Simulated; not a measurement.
**HfRu: how the settings move a relaxation**

Aim: see which settings change the result for HfRu, by how much, and at what cost.

Method: reference: DFT, LDA, PAW with the program's default frozen-core files, scalar-relativistic; relaxation of cell and atoms.

**1. The starting structure**

It takes space group Pm-3m (No. 221, cubic). Conventional cell: a = 3.182 Å, b = 3.182 Å, c = 3.182 Å, α = 90.00°, β = 90.00°, γ = 90.00°. Around Hf (site symmetry m-3m) lie 8 Ru at 2.76 Å. Ru (site symmetry m-3m) has 8 Hf at 2.76 Å as nearest neighbours.

Coordinates:

```cif
data_structure
_symmetry_space_group_name_H-M 'P 1'
_symmetry_Int_Tables_number 1
_cell_length_a 3.1820
_cell_length_b 3.1820
_cell_length_c 3.1820
_cell_angle_alpha 90.000
_cell_angle_beta 90.000
_cell_angle_gamma 90.000
_cell_volume 32.22
loop_
_atom_site_label
_atom_site_type_symbol
_atom_site_fract_x
_atom_site_fract_y
_atom_site_fract_z
_atom_site_occupancy
Hf1 Hf 0.00000 0.00000 0.00000 1
Ru1 Ru 0.50000 0.50000 0.50000 1
```

**2. Reference**

input.yaml reads:

```yaml
crystal:
  lattice:
    - [3.18204293351, 0.0, 0.0]
    - [0.0, 3.18204293351, 0.0]
    - [0.0, 0.0, 3.18204293351]
  atoms:
    - { symbol: Hf, position: [0.0, 0.0, 0.0] }
    - { symbol: Ru, position: [0.5, 0.5, 0.5] }
kpoints:
  mp_grid: { grid: [14, 14, 14] }
scf:
  occupations: { method: fermi_dirac, width: 0.1 }
hamiltonian:
  xc: lda
  pseudopotentials: { kind: paw }
relax:
  f_tol: 0.002
  max_steps: 80
  cell: { p_target: 2 }
output:
  forces: true
  stress: true
```

On the command line:

```sh
> dft run input.yaml --threads 1 --pin off --max-ram 2560MiB --backend cpu --events-out ev --progress --plain --runs-dir out
```

From the output:

```text
[...]
Basis set: ecut = 420 eV, 619 PW (Γ)
[...]
k-points: 120 of 2744
[...]
SCF iter   1: F=—  HF=-21236.719481 eV  |F-HF|=—  |Δ(HF+E_count)|=         —  Δρ=1.82e-2  dr2=1.90e-1  ethr=1.77e-3  ⟨swp⟩=5.2  Hψ=12227  notcnv=0
preconditioner: auto → Kerker (q_TF=auto, 2.852 Å⁻¹)  [metal: Δε(μ)=0.090 eV  Ē_g=15.098 eV  σ=0.100 eV  W_gap=0.22  n_scr=18 (ndim 8)  ℏωp=37.0 eV  f_vac=0.000  D(μ)=0.45/eV (n_scr^D=0)]
SCF iter   2: F=—  HF=-21236.702375 eV  |F-HF|=—  |Δ(HF+E_count)|=   1.71e-2  Δρ=9.43e-3  dr2=5.53e-2  ethr=4.54e-4  ⟨swp⟩=1.0  Hψ=4080  notcnv=0
[...]
relax step   1: F+E_penalty+E_count = -21236.69446429 eV  Δ(F+E_penalty+E_count) = +0.000e0 eV  max|allowed force component| = 2.991e-29 eV/Å  Δτ_max = 0.0000 Å  P = +0.001 GPa  Ω = 32.219 Å³  (7 SCF iters, dr2 threshold 1.00e-7 eV, accepted)
[...]
relax step   2: F+E_penalty+E_count = -21236.67800240 eV  Δ(F+E_penalty+E_count) = +1.646e-2 eV  max|allowed force component| = 1.131e-29 eV/Å  Δτ_max = 0.0000 Å  P = +6.415 GPa  Ω = 31.366 Å³  energy of the carried Pulay correction = +2.313e-4 eV  (7 SCF iter
[...]
relax step   3: F+E_penalty+E_count = -21236.69290612 eV  Δ(F+E_penalty+E_count) = +1.558e-3 eV  max|allowed force component| = 3.024e-29 eV/Å  Δτ_max = 0.0000 Å  P = +1.943 GPa  Ω = 31.949 Å³  energy of the carried Pulay correction = +7.276e-5 eV  (10 SCF ite
[...]
relax step   4: F+E_penalty+E_count = -21236.69281055 eV  Δ(F+E_penalty+E_count) = +9.557e-5 eV  max|allowed force component| = 3.155e-30 eV/Å  Δτ_max = 0.0000 Å  P = +2.001 GPa  Ω = 31.941 Å³  energy of the carried Pulay correction = +7.490e-5 eV  (6 SCF iter
[...]
SCF iter   8: F=-21236.692733 eV  HF=-21236.692733 eV  |F-HF|=7.28e-12  |Δ(HF+E_count)|=  3.64e-12  Δρ=2.87e-9  dr2=1.29e-15  ethr=1.00e-12  ⟨swp⟩=1.0  Hψ=3120  notcnv=0
SCF iter   9: F=-21236.692733 eV  HF=-21236.692733 eV  |F-HF|=3.64e-12  |Δ(HF+E_count)|=    0.00e0  Δρ=1.20e-9  dr2=1.94e-16  ethr=1.00e-12  ⟨swp⟩=3.1  Hψ=10143  notcnv=0
[...]
relax step   5: F+E_penalty+E_count = -21236.69273312 eV  Δ(F+E_penalty+E_count) = +7.742e-5 eV  max|allowed force component| = 1.315e-29 eV/Å  Δτ_max = 0.0000 Å  P = +2.001 GPa  Ω = 31.941 Å³  stress off target by 6.60e-4 GPa  SCF on the basis re-selected at 
[...]
SCF converged after 9 iterations
Free energy (F): -21236.692733 eV
[...]
E sigma→0 (E₀):  -21236.684221 eV
[...]
Fermi energy:    23.920604 eV
[...]
  P = ⅓ Tr σ = 2.0007 GPa (20.007 kbar)
--- Relaxed structure (4 steps of the walk, 3 accepted, 1 SCFs on fresh bases) ---
[...]
```

Run time: 30 s. Hardware: 1 thread of Arm Neoverse V1, shared host; peak memory 0.39 GiB.

**3. The same system, input altered**

Edit input.yaml of step 2 so:

```diff
@@ -9,3 +9,3 @@
 kpoints:
-  mp_grid: { grid: [14, 14, 14] }
+  mp_grid: { grid: [9, 9, 9] }
 scf:
@@ -22 +22,3 @@
   stress: true
+basis:
+  ecutwfc: "200 eV"
```

On the command line:

```sh
> dft run input.yaml --threads 1 --pin off --max-ram 2560MiB --backend cpu --events-out ev --progress --plain --runs-dir out
```

Standard output:

```text
Warning: basis.ecutwfc = 200 eV is below the records' recommended 420 eV, and the density's cutoff is lower with it unless basis.ecutrho_ratio is high enough to keep the records' density cutoff: compare with a run at a higher cutoff
Engine: dft
Pseudopotentials: kind: paw
Pseudopotential: Hf, paw, valence charge 26, recommended cutoff 420 eV (normal), Hf.paw
Pseudopotential: Ru, paw, valence charge 16, recommended cutoff 420 eV (normal), Ru.paw
Functional definition: SPW92
  exchange = slater_x
  correlation = pw_c
Crystal: 2 atoms, lattice volume = 32.219 Å³
Basis set: ecut = 200 eV, 203 PW (Γ)
Bands: 26, of which v1, the nominal top of the filled ones, is band 21 counted from 1 (20 counted from 0)
Symmetry: 48 space group operations
Space group: Pm-3m (ITA 221), of the structure as read, at distance tolerance 3.2e-5 Å
k-points: 35 of 729
Non-local potential: Hf, projectors of the file, l = 0: 3, l = 1: 2, l = 2: 2, l = 3: 3
Non-local potential: Ru, projectors of the file, l = 0: 3, l = 1: 2, l = 2: 2, l = 3: 1
PAW form: soft (Blöchl's): semilocal exchange-correlation on the pseudo side does not see the compensation charge
PAW frozen core: Hf, regenerated for the run's functional, and the local potential with it (the file was generated under x = pbe(κ = 0.804, μ = 0.2195149727645171), c = pbe(β = 0.06672455060314922))
PAW frozen core: Ru, regenerated for the run's functional, and the local potential with it (the file was generated under x = pbe(κ = 0.804, μ = 0.2195149727645171), c = pbe(β = 0.06672455060314922))
PAW one-centre angular grid: Hf, 590 points (default); XC on 64 Gauss nodes
PAW one-centre angular grid: Ru, 590 points (default); XC on 64 Gauss nodes
Initial density: superposition of atomic densities (neutral atoms: chi_scale 0, normalization atom), corrected by the library's trained network
Initial wavefunctions: pseudopotential atomic-orbital guess
Functional: x = slater, c = lda
SCF iter   1: F=—  HF=-21224.279654 eV  |F-HF|=—  |Δ(HF+E_count)|=         —  Δρ=1.34e-1  dr2=4.98e0  ethr=1.77e-3  ⟨swp⟩=4.7  Hψ=3706  notcnv=0
preconditioner: auto → Kerker (q_TF=auto, 2.852 Å⁻¹)  [metal: Δε(μ)=0.117 eV  Ē_g=15.289 eV  σ=0.100 eV  W_gap=0.27  n_scr=18 (ndim 8)  ℏωp=37.0 eV  f_vac=0.000  D(μ)=0.48/eV (n_scr^D=0)]
SCF iter   2: F=—  HF=-21222.140223 eV  |F-HF|=—  |Δ(HF+E_count)|=    2.14e0  Δρ=7.14e-2  dr2=1.74e0  ethr=1.77e-3  ⟨swp⟩=2.0  Hψ=2077  notcnv=0
SCF iter   3: F=—  HF=-21221.670952 eV  |F-HF|=—  |Δ(HF+E_count)|=   4.69e-1  Δρ=1.54e-2  dr2=1.27e-1  ethr=1.77e-3  ⟨swp⟩=2.0  Hψ=1820  notcnv=0
SCF iter   4: F=—  HF=-21221.645016 eV  |F-HF|=—  |Δ(HF+E_count)|=   2.59e-2  Δρ=3.80e-3  dr2=7.78e-3  ethr=3.02e-4  ⟨swp⟩=2.0  Hψ=1253  notcnv=0
SCF iter   5: F=—  HF=-21221.643241 eV  |F-HF|=—  |Δ(HF+E_count)|=   1.77e-3  Δρ=1.19e-3  dr2=3.94e-4  ethr=1.85e-5  ⟨swp⟩=2.0  Hψ=1593  notcnv=0
SCF iter   6: F=—  HF=-21221.643152 eV  |F-HF|=—  |Δ(HF+E_count)|=   8.93e-5  Δρ=1.02e-4  dr2=2.46e-6  ethr=9.38e-7  ⟨swp⟩=2.9  Hψ=1493  notcnv=0
SCF iter   7: F=—  HF=-21221.643153 eV  |F-HF|=—  |Δ(HF+E_count)|=   6.92e-7  Δρ=3.24e-5  dr2=5.25e-7  ethr=5.86e-9  ⟨swp⟩=2.2  Hψ=1511  notcnv=0
SCF iter   8: F=-21221.643153 eV  HF=-21221.643153 eV  |F-HF|=9.79e-9  |Δ(HF+E_count)|=   5.53e-8  Δρ=5.49e-6  dr2=1.26e-8  ethr=2.38e-10  ⟨swp⟩=2.0  Hψ=2717  notcnv=0
SCF 1 converged in 8 iterations: F = -21221.643153 eV  dr2 = 1.26e-8
relax step   1: F+E_penalty+E_count = -21221.64315257 eV  Δ(F+E_penalty+E_count) = +0.000e0 eV  max|allowed force component| = 2.416e-29 eV/Å  Δτ_max = 0.0000 Å  P = -3.020 GPa  Ω = 32.219 Å³  (8 SCF iters, dr2 threshold 1.00e-7 eV, accepted)
Crystal: 2 atoms, lattice volume = 30.105 Å³
Basis set: ecut = 200 eV, 179 PW (Γ)
Initial density: handed on by an earlier stage of this run
Initial wavefunctions: those handed on with the density
iter 1 solved again at ethr=2.74e-4 eV; its pass at ethr=3.10e-3 eV (dr2=1.15e-1 eV) is discarded
SCF iter   1: F=—  HF=-21225.737008 eV  |F-HF|=—  |Δ(HF+E_count)|=         —  Δρ=2.13e-2  dr2=1.15e-1  ethr=2.74e-4  ⟨swp⟩=1.0  Hψ=4141  notcnv=0
preconditioner: auto → Resta (q_TF=auto, 2.884 Å⁻¹)  ε∞=5.6  [insulator: Δε(μ)=0.287 eV  Ē_g=17.946 eV  σ=0.100 eV  W_gap=0.60  n_scr=18 (ndim 8)  ℏωp=38.3 eV  f_vac=0.000  D(μ)=0.40/eV (n_scr^D=0)  ε∞_Penn≈5.6]
SCF iter   2: F=—  HF=-21225.688300 eV  |F-HF|=—  |Δ(HF+E_count)|=   4.87e-2  Δρ=1.08e-2  dr2=3.73e-2  ethr=2.74e-4  ⟨swp⟩=2.2  Hψ=1587  notcnv=0
SCF iter   3: F=—  HF=-21225.676083 eV  |F-HF|=—  |Δ(HF+E_count)|=   1.22e-2  Δρ=2.60e-3  dr2=3.30e-3  ethr=8.88e-5  ⟨swp⟩=2.0  Hψ=1505  notcnv=0
SCF iter   4: F=—  HF=-21225.675617 eV  |F-HF|=—  |Δ(HF+E_count)|=   4.66e-4  Δρ=3.75e-4  dr2=2.54e-5  ethr=7.85e-6  ⟨swp⟩=1.7  Hψ=947  notcnv=0
SCF iter   5: F=—  HF=-21225.675612 eV  |F-HF|=—  |Δ(HF+E_count)|=   5.03e-6  Δρ=5.17e-5  dr2=9.98e-7  ethr=6.06e-8  ⟨swp⟩=2.4  Hψ=1501  notcnv=0
SCF iter   6: F=-21225.675612 eV  HF=-21225.675612 eV  |F-HF|=3.19e-9  |Δ(HF+E_count)|=   3.08e-7  Δρ=6.00e-6  dr2=9.06e-9  ethr=4.76e-10  ⟨swp⟩=3.4  Hψ=2567  notcnv=0
SCF 2 converged in 6 iterations: F = -21225.675612 eV  dr2 = 9.06e-9
relax step   2: F+E_penalty+E_count = -21225.67561158 eV  Δ(F+E_penalty+E_count) = -4.032e0 eV  max|allowed force component| = 2.261e-29 eV/Å  Δτ_max = 0.0000 Å  P = +98.896 GPa  Ω = 30.105 Å³  energy of the carried Pulay correction = +4.659e0 eV  (6 SCF iters, dr2 threshold 2.00e-7 eV, rejected (line search))
Crystal: 2 atoms, lattice volume = 32.108 Å³
iter 1 solved again at ethr=2.65e-4 eV; its pass at ethr=3.10e-3 eV (dr2=1.11e-1 eV) is discarded
SCF iter   1: F=—  HF=-21221.938830 eV  |F-HF|=—  |Δ(HF+E_count)|=         —  Δρ=2.01e-2  dr2=1.11e-1  ethr=2.65e-4  ⟨swp⟩=1.0  Hψ=4097  notcnv=0
preconditioner: auto → Kerker (q_TF=auto, 2.853 Å⁻¹)  [metal: Δε(μ)=0.204 eV  Ē_g=17.270 eV  σ=0.100 eV  W_gap=0.43  n_scr=18 (ndim 8)  ℏωp=37.1 eV  f_vac=0.000  D(μ)=0.34/eV (n_scr^D=0)]
SCF iter   2: F=—  HF=-21221.894896 eV  |F-HF|=—  |Δ(HF+E_count)|=   4.39e-2  Δρ=1.09e-2  dr2=4.28e-2  ethr=2.65e-4  ⟨swp⟩=2.0  Hψ=1530  notcnv=0
SCF iter   3: F=—  HF=-21221.881253 eV  |F-HF|=—  |Δ(HF+E_count)|=   1.36e-2  Δρ=2.73e-3  dr2=4.59e-3  ethr=1.02e-4  ⟨swp⟩=2.2  Hψ=1614  notcnv=0
SCF iter   4: F=—  HF=-21221.880568 eV  |F-HF|=—  |Δ(HF+E_count)|=   6.85e-4  Δρ=4.92e-4  dr2=5.23e-5  ethr=1.09e-5  ⟨swp⟩=1.8  Hψ=956  notcnv=0
SCF iter   5: F=—  HF=-21221.880547 eV  |F-HF|=—  |Δ(HF+E_count)|=   2.08e-5  Δρ=9.35e-5  dr2=3.62e-6  ethr=1.25e-7  ⟨swp⟩=2.0  Hψ=1299  notcnv=0
SCF iter   6: F=—  HF=-21221.880547 eV  |F-HF|=—  |Δ(HF+E_count)|=   1.84e-7  Δρ=1.30e-5  dr2=3.77e-8  ethr=8.63e-9  ⟨swp⟩=2.0  Hψ=1454  notcnv=0
SCF iter   7: F=—  HF=-21221.880547 eV  |F-HF|=—  |Δ(HF+E_count)|=   4.43e-9  Δρ=4.07e-6  dr2=3.89e-9  ethr=8.98e-11  ⟨swp⟩=2.0  Hψ=1608  notcnv=0
SCF iter   8: F=—  HF=-21221.880547 eV  |F-HF|=—  |Δ(HF+E_count)|=  8.77e-10  Δρ=4.45e-7  dr2=3.84e-11  ethr=9.25e-12  ⟨swp⟩=2.1  Hψ=1573  notcnv=0
SCF iter   9: F=-21221.880547 eV  HF=-21221.880547 eV  |F-HF|=3.64e-12  |Δ(HF+E_count)|=  1.09e-11  Δρ=1.12e-7  dr2=2.62e-12  ethr=1.00e-12  ⟨swp⟩=4.1  Hψ=3270  notcnv=0
SCF 3 converged in 9 iterations: F = -21221.880547 eV  dr2 = 2.62e-12
relax step   3: F+E_penalty+E_count = -21221.88054690 eV  Δ(F+E_penalty+E_count) = -2.374e-1 eV  max|allowed force component| = 8.908e-30 eV/Å  Δτ_max = 0.0000 Å  P = +2.202 GPa  Ω = 32.108 Å³  energy of the carried Pulay correction = +2.371e-1 eV  (9 SCF iters, accepted)
[... from here on, the SCF cycles and remarks between the steps are left out ...]
relax step   4: F+E_penalty+E_count = -21221.87146703 eV  Δ(F+E_penalty+E_count) = +9.080e-3 eV  max|allowed force component| = 4.076e-30 eV/Å  Δτ_max = 0.0000 Å  P = +2.000 GPa  Ω = 32.113 Å³  energy of the carried Pulay correction = +2.280e-1 eV  (6 SCF iters, dr2 threshold 1.02e-7 eV, accepted)
relax step   5: F+E_penalty+E_count = -21221.64070754 eV  Δ(F+E_penalty+E_count) = +2.308e-1 eV  max|allowed force component| = 2.538e-29 eV/Å  Δτ_max = 0.0000 Å  P = -2.019 GPa  Ω = 32.113 Å³  stress off target by 4.02e0 GPa  SCF on the basis re-selected at this cell (its energy is not comparable with the rows above)  (7 SCF iters)
relax step   6: F+E_penalty+E_count = -21221.82355366 eV  Δ(F+E_penalty+E_count) = -1.828e-1 eV  max|allowed force component| = 6.475e-30 eV/Å  Δτ_max = 0.0000 Å  P = +0.407 GPa  Ω = 32.027 Å³  energy of the carried Pulay correction = +1.824e-1 eV  (6 SCF iters, dr2 threshold 2.00e-7 eV, accepted)
relax step  74: F+E_penalty+E_count = -21221.72793014 eV  Δ(F+E_penalty+E_count) = +0.000e0 eV  max|allowed force component| = 1.591e-29 eV/Å  Δτ_max = 0.0000 Å  P = +2.273 GPa  Ω = 31.569 Å³  stress off target by 2.73e-1 GPa  SCF on the basis re-selected at this cell (its energy is not comparable with the rows above)  (6 SCF iters)
relax step  75: F+E_penalty+E_count = -21221.71598362 eV  Δ(F+E_penalty+E_count) = +1.195e-2 eV  max|allowed force component| = 4.930e-30 eV/Å  Δτ_max = 0.0000 Å  P = +2.000 GPa  Ω = 31.575 Å³  energy of the carried Pulay correction = -1.202e-2 eV  (6 SCF iters, dr2 threshold 1.87e-7 eV, accepted)
relax step  76: F+E_penalty+E_count = -21221.71598362 eV  Δ(F+E_penalty+E_count) = +0.000e0 eV  max|allowed force component| = 1.381e-29 eV/Å  Δτ_max = 0.0000 Å  P = +2.342 GPa  Ω = 31.575 Å³  stress off target by 3.42e-1 GPa  SCF on the basis re-selected at this cell (its energy is not comparable with the rows above)  (6 SCF iters)
relax step  77: F+E_penalty+E_count = -21221.70103740 eV  Δ(F+E_penalty+E_count) = +1.495e-2 eV  max|allowed force component| = 2.104e-29 eV/Å  Δτ_max = 0.0000 Å  P = +2.000 GPa  Ω = 31.582 Å³  energy of the carried Pulay correction = -1.504e-2 eV  (6 SCF iters, dr2 threshold 2.00e-7 eV, accepted)
relax step  78: F+E_penalty+E_count = -21221.81812555 eV  Δ(F+E_penalty+E_count) = -1.171e-1 eV  max|allowed force component| = 2.130e-29 eV/Å  Δτ_max = 0.0000 Å  P = +1.020 GPa  Ω = 31.582 Å³  stress off target by 9.80e-1 GPa  SCF on the basis re-selected at this cell (its energy is not comparable with the rows above)  (6 SCF iters)
relax step  79: F+E_penalty+E_count = -21221.86067103 eV  Δ(F+E_penalty+E_count) = -4.255e-2 eV  max|allowed force component| = 5.259e-30 eV/Å  Δτ_max = 0.0000 Å  P = +1.995 GPa  Ω = 31.562 Å³  energy of the carried Pulay correction = +4.273e-2 eV  (6 SCF iters, dr2 threshold 2.00e-7 eV, accepted)
iter 1 solved again at ethr=4.24e-7 eV; its pass at ethr=3.10e-3 eV (dr2=1.78e-4 eV) is discarded
SCF iter   1: F=—  HF=-21221.743933 eV  |F-HF|=—  |Δ(HF+E_count)|=         —  Δρ=8.00e-4  dr2=1.71e-4  ethr=4.24e-7  ⟨swp⟩=2.2  Hψ=4922  notcnv=0
SCF iter   2: F=—  HF=-21221.743883 eV  |F-HF|=—  |Δ(HF+E_count)|=   5.07e-5  Δρ=3.84e-4  dr2=4.28e-5  ethr=4.08e-7  ⟨swp⟩=2.0  Hψ=1612  notcnv=0
SCF iter   3: F=—  HF=-21221.743870 eV  |F-HF|=—  |Δ(HF+E_count)|=   1.24e-5  Δρ=5.38e-5  dr2=1.33e-6  ethr=1.02e-7  ⟨swp⟩=2.0  Hψ=1601  notcnv=0
SCF iter   4: F=—  HF=-21221.743868 eV  |F-HF|=—  |Δ(HF+E_count)|=   2.08e-6  Δρ=9.41e-6  dr2=4.36e-8  ethr=3.16e-9  ⟨swp⟩=2.1  Hψ=1418  notcnv=0
SCF iter   5: F=—  HF=-21221.743868 eV  |F-HF|=—  |Δ(HF+E_count)|=   7.47e-9  Δρ=2.24e-6  dr2=1.36e-9  ethr=1.04e-10  ⟨swp⟩=2.0  Hψ=1566  notcnv=0
SCF iter   6: F=-21221.743868 eV  HF=-21221.743868 eV  |F-HF|=3.64e-12  |Δ(HF+E_count)|=  2.15e-10  Δρ=1.66e-7  dr2=6.90e-12  ethr=1.00e-12  ⟨swp⟩=3.1  Hψ=4053  notcnv=0
SCF 80 converged in 6 iterations: F = -21221.743868 eV  dr2 = 6.90e-12
relax step  80: F+E_penalty+E_count = -21221.74386800 eV  Δ(F+E_penalty+E_count) = +1.168e-1 eV  max|allowed force component| = 1.088e-29 eV/Å  Δτ_max = 0.0000 Å  P = +2.183 GPa  Ω = 31.562 Å³  stress off target by 1.83e-1 GPa  SCF on the basis re-selected at this cell (its energy is not comparable with the rows above)  (6 SCF iters)
basis re-selected at this cell: Δ(F+E_penalty+E_count) = +1.168e-1 eV, ΔP = +0.188 GPa vs the last step (what re-selecting the basis moved, of the pressure what is left beyond the Pulay correction that the steps carried, after the strain that the cell walked since its last selection, with what the two solves' SCF thresholds leave and, on support functions, any second-order correction that the steps lacked; it is no measure of the basis error at this ecutwfc). This SCF's stress stands 1.83e-1 GPa from its target on what of the cell is left free (relax.cell.stress_tol is 5.00e-2 GPa) and its largest allowed force component is 1.09e-29 eV/Å (relax.f_tol is 2.00e-3 eV/Å): not within both, so this SCF does not close the relaxation
Step failed. What follows is not a result of the run: it is the report of the last solve that finished, which converged after 6 SCF iterations.
Free energy (F): -21221.743868 eV
Harris-Foulkes:  -21221.743868 eV  (|F-HF|=3.64e-12)
Internal energy: -21221.731102 eV  (E = F + TS)
E sigma→0 (E₀):  -21221.737485 eV
Entropy (-TS):   -0.012766 eV (-6.383 meV/atom)
Fermi energy:    24.057587 eV
--- Per-component energies (eV) ---
  E_band       = 2.854486
  E_kinetic    = 982.470217
  E_local      = -5810.365864  (includes V_loc(G=0)·N_el)
  E_nonlocal   = -844.300378
  E_hartree    = 2585.787376
  E_xc         = -497.608634
  E_vxc        = -519.221770  (∫ρ·V_xc dr)
  E_paw        = -10096.174765  (= ΣΔE_a)
  E_vpaw       = 1022.701857  (= ΣTr[D̂ρ^β])
  E_aug_tail   = -0.004323  (compensation charges beyond the density's cutoff)
  E_ewald      = -7544.563658
  E_core_change = 3.028928  (= ΣΔE_core)
  E_smearing   = -0.012766  (= −TS)
  E_closure    = -0.000000  (closes the sum)
  Σ components = -21221.743868   (vs F -21221.743868, Δ=0.00e0)
--- Forces (eV/Å), atoms counted from 1 ---
  atom   1  Hf     0.00000000    -0.00000000    -0.00000000
  atom   2  Ru     0.00000000    -0.00000000    -0.00000000
  max |Σ_I F_I| component: 2.45e-29 eV/Å
--- Stress (GPa, compression-positive) ---
        2.182604       0.000000      -0.000000
        0.000000       2.182604      -0.000000
       -0.000000      -0.000000       2.182604
  P = ⅓ Tr σ = 2.1826 GPa (21.826 kbar)
End of that report.
Error: variable-cell relaxation did not converge after 80 `relax_step` rows, as none of its last 33 fresh-basis SCF(s) at a relaxed cell met both thresholds with a finite energy. The last misses `relax.cell.stress_tol`: largest allowed force component 1.09e-29 eV/Å (`relax.f_tol` 2.00e-3 eV/Å), stress off the target on the free part of the cell 1.83e-1 GPa (`relax.cell.stress_tol` 5.00e-2 GPa), F+E_penalty+E_count -21221.74386800 eV. The closest is row 68, whose structure comes with this error. Larger ratio of force or stress to its threshold at each such SCF whose figures are numbers: 80.388, 49.851, 65.418, 33.568, 31.130, 49.137, 39.060, 3.213, 4.548, 5.680, 7.103, 19.271, 4.067, 5.082, 6.351, 20.201, 2.908, 3.630, 4.531, 5.659, 7.077, 19.304, 4.026, 5.031, 6.287, 20.280, 2.810, 3.508, 4.377, 5.467, 6.834, 19.603, 3.653. The dense FFT grid had 15×15×15 points at the cell where the steps before the first such SCF started and at every such SCF. After the last such SCF `relax.max_steps` ran out. If the threshold ratios fall while the rows' cell is stable, continue in a new run from this error's structure with a larger `relax.max_steps`. Ratios that fall only as the cell collapses won't converge, and for ratios that don't fall see `relax.cell`. Where this run's directory can be resumed (`checkpoint.write`), a resume goes on for up to `relax.max_steps` more
  cell:  # Å, volume = 31.5586 Å³
    - [3.1601378878204662, 1.3095320533320515e-33, -2.5929838053338563e-34]
    - [1.293482637128824e-33, 3.1601378878204662, 8.385819966186088e-34]
    - [-2.7534779673661263e-34, 8.385819966186088e-34, 3.1601378878204662]
  atoms:
    - { symbol: Hf, position: [-1.3329933148873972e-46, -1.6790089206203671e-47, 2.856286253435289e-47] }
    - { symbol: Ru, position: [0.5, 0.5, 0.5] }
```

It took 60 s on 1 thread of Arm Neoverse V1, shared host; peak memory 0.28 GiB.

**4. Why it ended so**

The relaxation ended unconverged: on a basis chosen afresh at the relaxed cell, the thresholds were not met. Its message: «variable-cell relaxation did not converge after 80 `relax_step` rows, as none of its last 33 fresh-basis SCF(s) at a relaxed cell met both thresholds with a finite energy. The last misses `relax.cell.stress_tol`: largest allowed force component 1.09e-29 eV/Å (`relax.f_tol` 2.00e-3 eV/Å) ...»

The suspect setting: basis.ecutwfc is 200 eV. The basis is not complete enough for the result to survive a new choice of plane waves at the relaxed cell.

What to do: delete basis.ecutwfc (the default then holds).

[end of part 1 of 2]
